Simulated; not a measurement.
# Ge: other elements on the same sites, part 2 of 3

The structure type of Ge is kept and its elements are changed: Ge → Hf; Ge → As. Wanted are volume, gap and formation energy of each.

DFT r2SCAN, scalar-relativistic, plane waves, PAW.

## (5) Changing settings: symmetry.detect false, mp_grid.grid [3, 3, 3]

Input file input.yaml:

```yaml
crystal:
  lattice:
    - [0.0, 3.2266635047, 3.2266635047]
    - [3.2266635047, 0.0, 3.2266635047]
    - [3.2266635047, 3.2266635047, 0.0]
  atoms:
    - { symbol: Hf, position: [0.5, 0.5, 0.5] }
    - { symbol: Hf, position: [0.75, 0.75, 0.75] }
  symmetry: { detect: false }
basis:
  ecutwfc: 500
kpoints:
  mp_grid: { grid: [3, 3, 3] }
hamiltonian:
  xc: r2scan
scf:
  occupations: { method: gaussian, width: 0.1 }
output:
  forces: true
  eigenvalues: true
  stress: true
```

The run is started by

```console
$ dft run input.yaml --threads 1 --pin off --max-ram 2560MiB --backend cpu --events-out ev --progress --plain --runs-dir out
```

Standard output, cut to the lines that bear on the results:

```text
Warning: RAYON_NUM_THREADS=1 ignored (pool sized by the plan → 1); use --threads N
[...]
Pseudopotentials: kind: paw
Pseudopotential: Hf, paw, valence charge 26, recommended cutoff 500 eV (meta_gga), Hf.paw
Functional definition: r2SCAN
[...]
Crystal: 2 atoms, lattice volume = 67.188 Å³
Basis set: ecut = 500 eV, 1687 PW (Γ), exchange–correlation on 144×144×144 points (64 copies of the dense FFT grid, shifted against one another)
[...]
E sigma→0 (E₀):  -31460.145573 eV
Entropy (-TS):   -0.020917 eV (-10.458 meV/atom)
Fermi energy:    11.606120 eV
[...]
--- Forces (eV/Å), atoms counted from 1 ---
  atom   1  Hf    -0.00000092    -0.00000068    -0.00000347
  atom   2  Hf    -0.00000103     0.00000091    -0.00000210
[...]
--- Stress (GPa, compression-positive) ---
       -1.891359       0.000054      -0.000026
        0.000054      -1.891359      -0.000071
       -0.000026      -0.000071      -1.891359
  P = ⅓ Tr σ = -1.8914 GPa (-18.914 kbar)
--- Band table (eV; the first three rows and the last of 14) ---
[...]
```

It took 11 s on 1 thread of Arm Neoverse V2, shared host; peak memory 0.47 GiB.

```
    run     ending  energy change  pressure (GPa)  gap (eV)  force (eV/Å)  cycles  time
 step 4  converged              0             0.1      0.00          0.00       -  79 s
variant  converged  +8.6 meV/atom            -1.9      0.00          0.00       9  11 s
```

Changing the use of symmetry and k-point mesh moves the energy by +8.6 meV/atom, and the pressure goes from 0.1 to -1.9 GPa. Sampling errors of the energy have no fixed sign. Of the settings changed, the mesh is the one that moves energies this far. The variant is not converged in its settings.

## (6) Relaxing again on a mesh for the new cell (Hf)

Input file input.yaml:

```yaml
crystal:
  lattice:
    - [0.0, 3.2266635047, 3.2266635047]
    - [3.2266635047, 0.0, 3.2266635047]
    - [3.2266635047, 3.2266635047, 0.0]
  atoms:
    - { symbol: Hf, position: [0.5, 0.5, 0.5] }
    - { symbol: Hf, position: [0.75, 0.75, 0.75] }
basis:
  ecutwfc: 500
kpoints:
  mp_grid: { grid: [12, 12, 12] }
hamiltonian:
  xc: r2scan
scf:
  occupations: { method: gaussian, width: 0.1 }
output:
  forces: true
  stress: true
  eigenvalues: true
relax:
  adjacent_minimum: "off"
  f_tol: 0.01
  max_steps: 60
  cell: { stress_tol: 0.1 }
```

The run is started by

```console
$ dft run input.yaml --threads 1 --pin off --max-ram 2560MiB --backend cpu --events-out ev --progress --plain --runs-dir out
```

Standard output, cut to the lines that bear on the results:

```text
Warning: RAYON_NUM_THREADS=1 ignored (pool sized by the plan → 1); use --threads N
[...]
Pseudopotentials: kind: paw
Pseudopotential: Hf, paw, valence charge 26, recommended cutoff 500 eV (meta_gga), Hf.paw
Functional definition: r2SCAN
[...]
Crystal: 2 atoms, lattice volume = 67.188 Å³
Basis set: ecut = 500 eV, 1687 PW (Γ), exchange–correlation on 144×144×144 points (64 copies of the dense FFT grid, shifted against one another)
[...]
  F+E_penalty+E_count = -31460.17017600 eV   max|allowed force component| = 5.551e-17 eV/Å   (the final SCF, on the basis selected at the relaxed cell)
  cell:  # Å, volume = 67.7549 Å³
    - [-5.09537203289559e-35, 3.2357141799399067, 3.2357141799399067]
    - [3.2357141799399067, 7.643058049343384e-35, 3.2357141799399067]
    - [3.2357141799399067, 3.2357141799399067, -1.0190744065791179e-34]
  atoms:
    - { symbol: Hf, position: [0.49999999999999994, 0.49999999999999994, 0.49999999999999994] }
    - { symbol: Hf, position: [0.75, 0.75, 0.75] }
```

Run time: 55 s. Hardware: 1 thread of Arm Neoverse V2, shared host; peak memory 0.64 GiB.

Step by step:

| step | energy from step 1 (eV/cell) | largest force component (eV/Å) | pressure (GPa) | volume (Å³) |
| --- | --- | --- | --- | --- |
| 1 | 0.0000 | 0.0000 | 0.24 | 67.19 |
| 2 | -0.0004 | 0.0000 | 0.02 | 67.75 |
| 3 | -0.0005 | 0.0000 | 0.02 | 67.75 |

Step 1 is the start. Step 3 repeats the geometry before it on a plane-wave basis chosen anew for that cell, so its energy need not be comparable with the rows above.

Lengths and angles in the start's conventional setting:

|  | before | after | change |
| --- | --- | --- | --- |
| a (Å) | 6.453 | 6.471 | +0.3 % |
| b (Å) | 6.453 | 6.471 | +0.3 % |
| c (Å) | 6.453 | 6.471 | +0.3 % |
| volume (Å³/atom) | 33.59 | 33.88 | +0.8 % |
| shortest distance (Å) | 2.794 | 2.802 | +0.3 % |
| space group (0.01 Å) | Fd-3m | Fd-3m | same |

Forces and stress were held to the start's 48 operations: a distortion of lower symmetry was not tested.

## (7) Changed: ecutwfc 250 eV, mp_grid.shift [0.5, 0.5, 0.5], occupations.method tetrahedron, width left out

Input file input.yaml:

```yaml
crystal:
  lattice:
    - [0.0, 3.2357141799, 3.2357141799]
    - [3.2357141799, 0.0, 3.2357141799]
    - [3.2357141799, 3.2357141799, 0.0]
  atoms:
    - { symbol: Hf, position: [0.5, 0.5, 0.5] }
    - { symbol: Hf, position: [0.75, 0.75, 0.75] }
basis:
  ecutwfc: "250 eV"
kpoints:
  mp_grid: { grid: [12, 12, 12], shift: [0.5, 0.5, 0.5] }
hamiltonian:
  xc: r2scan
scf:
  occupations: { method: tetrahedron }
output:
  forces: true
  eigenvalues: true
  stress: true
```

The run is started by

```console
$ dft run input.yaml --threads 1 --pin off --max-ram 2560MiB --backend cpu --events-out ev --progress --plain --runs-dir out
```

Standard output, cut to the lines that bear on the results:

```text
Warning: output.forces, output.stress, relax.cell or npt_langevin: where a Kohn–Sham band that disperses or a degenerate level is filled in part under the method tetrahedron, the forces or the stress that this run publishes need not agree with its energy (scf.occupations.method in the [...]
Warning: basis.ecutwfc = 250 eV is below the records' recommended 500 eV, and the density's cutoff is lower with it unless basis.ecutrho_ratio is high enough to keep the records' density cutoff: compare with a run at a higher cutoff
Warning: crystal.symmetry: narrowed to the stabiliser of the k-point mesh — unitary ops 48 → 12; excluded 36 operations that carry a point of the 12×12×12 mesh (shift [0.5, 0.5, 0.5]) off the mesh (the run samples exactly the mesh kpoints.mp_grid names, as under crystal.symmetry.detect: [...]
Warning: RAYON_NUM_THREADS=1 ignored (pool sized by the plan → 1); use --threads N
[...]
SCF converged after 9 iterations
Stability not checked: this state was not tested for a lower state beside it, because cold or Methfessel-Paxton smearing, or corrected tetrahedra, fill the levels in a way that the test cannot read (fill_not_monotonic; see scf.lower_state_search)
Free energy (F): -31457.951630 eV
[...]
E sigma→0 (E₀):  -31457.951630 eV
Entropy (-TS):   -0.000010 eV (-0.005 meV/atom)
Fermi energy:    11.478152 eV
[...]
--- Forces (eV/Å), atoms counted from 1 ---
  atom   1  Hf     0.00872306     0.00872306     0.00872306
  atom   2  Hf    -0.00872306    -0.00872306    -0.00872306
[...]
--- Stress (GPa, compression-positive) ---
        0.000180       0.021982       0.021982
        0.021982       0.000180       0.021982
        0.021982       0.021982       0.000180
  P = ⅓ Tr σ = 0.0002 GPa (0.002 kbar)
--- Band table (eV; the first three rows and the last of 182) ---
[...]
```

It took 14 s on 1 thread of Arm Neoverse V2, shared host; peak memory 0.45 GiB.

```
    run     ending        energy change  pressure (GPa)  gap (eV)  force (eV/Å)  cycles  time
 step 6  converged                    0             0.0      0.00          0.00       -  55 s
variant  converged  +1.10 eV/atom (σ→0)             0.0      0.00          0.02       9  14 s
```

Changing the cutoff, k-point mesh and smearing moves the energy by +1.10 eV/atom (σ→0 values). More than one kind of setting changed, and this run alone doesn't tell their shares apart. The log warns that the cutoff is under what these potentials recommend, so the shift holds truncation error. The variant is not converged in its settings.

## (8) Swap Ge → As

As starts from the relaxed positions of Ge, with all lengths scaled by 0.994, a guess from tabulated radii.

## (9) A first look at the start (As)

Input file input.yaml:

```yaml
crystal:
  lattice:
    - [0.0, 2.8217615109, 2.8217615109]
    - [2.8217615109, 0.0, 2.8217615109]
    - [2.8217615109, 2.8217615109, 0.0]
  atoms:
    - { symbol: As, position: [0.5, 0.5, 0.5] }
    - { symbol: As, position: [0.75, 0.75, 0.75] }
basis:
  ecutwfc: 500
kpoints:
  mp_grid: { grid: [6, 6, 6] }
hamiltonian:
  xc: r2scan
scf:
  occupations: { method: gaussian, width: 0.1 }
output:
  forces: true
  stress: true
  eigenvalues: true
```

The run is started by

```console
$ dft run input.yaml --threads 1 --pin off --max-ram 2560MiB --backend cpu --events-out ev --progress --plain --runs-dir out
```

Standard output, cut to the lines that bear on the results:

```text
[...]
SCF converged after 6 iterations
Free energy (F): -9727.782836 eV
[...]
E sigma→0 (E₀):  -9727.775334 eV
Entropy (-TS):   -0.015003 eV (-7.502 meV/atom)
Fermi energy:    10.612343 eV
[...]
--- Forces (eV/Å), atoms counted from 1 ---
  atom   1  As    -0.00000000    -0.00000000     0.00000000
  atom   2  As    -0.00000000     0.00000000     0.00000000
[...]
--- Stress (GPa, compression-positive) ---
       17.343552      -0.000000       0.000000
        0.000000      17.343552      -0.000000
        0.000000      -0.000000      17.343552
  P = ⅓ Tr σ = 17.3436 GPa (173.436 kbar)
--- Band table (eV; the first three rows and the last of 16) ---
  k-point 0: bands = ["-27.0709", "-27.0709", "-27.0709", "-27.0415", "-27.0415", "-26.9298", "-26.9298", "-26.9297", "-26.9297", "-26.9297", "-6.1284", "5.6339", "7.3141", "7.3141", "7.3141", "10.5525", "10.5525", "10.5525", "15.7897"]
[...]
```

It took 2 s on 1 thread of Arm Neoverse V2, shared host; peak memory 0.39 GiB.

Read-out: pressure 17.3 GPa, largest force 0.00 eV/Å, gap on this mesh none (metal). Stress or forces are large, so a loose relaxation on a coarse mesh comes first.

(Part 2 of 3 ends here.)
